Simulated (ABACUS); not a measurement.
Crystal: Si2Ru.

```
CELL_PARAMETERS angstrom
2.87999 0.00000 0.00000
0.00000 2.87999 0.00000
0.00000 0.00000 5.27942
ATOMIC_POSITIONS crystal
Ru 0.00000 0.00000 0.00000
Si 0.50000 0.50000 0.27949
Si 0.50000 0.50000 0.72051
```

The cell comes from a database or a generator and needn't be the stable form of this composition.

* Program: ABACUS 3.10.1
* Task: single point
* Functional: PBEsol
* Potentials or basis: PseudoDojo NC SR 0.4.1 PBEsol standard
* Cutoff: 1143 eV
* Density cutoff: 4572 eV
* Basis: plane waves
* k mesh: 9 × 9 × 5
* Occupations: fermi-dirac, width 0.05 eV
* Spin: no spin polarisation

On this cell: pressure -5.3 GPa; largest force 0.275 eV/Å; band gap on the k mesh none (metal or under the smearing width).

The same run follows on a disturbed copy (atoms moved at random, drawn with an rms of 0.05 Å):

```xyz
3
Lattice="2.8800 0.0000 0.0000 0.0000 2.8800 0.0000 0.0000 0.0000 5.2794" Properties=species:S:1:pos:R:3 pbc="T T T"
Ru    0.0429   -0.0041    0.0151
Si    1.4103    1.4352    1.4587
Si    1.4307    1.4379    3.8157
```

Problem. What changes?

Solution. The energy (extrapolated to zero smearing) moves by +3.6 meV/atom; pressure -4.4 GPa; largest force 0.390 eV/Å; band gap on the k mesh none (metal or under the smearing width).

Forces on the atoms (eV/Å):
```
Ru  -0.328  0.003 -0.210
Si   0.227  0.005  0.295
Si   0.101 -0.007 -0.085
```

Stress tensor (GPa, compression positive):
```
-4.49  0.00  0.52
 0.00 -4.34  0.04
 0.52  0.04 -4.50
```

Time and hardware: of two timed runs behind this (PBEsol single point; inputs of 3 atoms), the shorter took 11 s of wall time and the longer 38 s, on 4 MPI ranks of Intel Xeon Platinum 8259CL (Skylake/Cascade Lake). Launch command: `OMP_NUM_THREADS=1 mpirun -np 4 abacus > log`. The hosts were shared, so the times are rough.
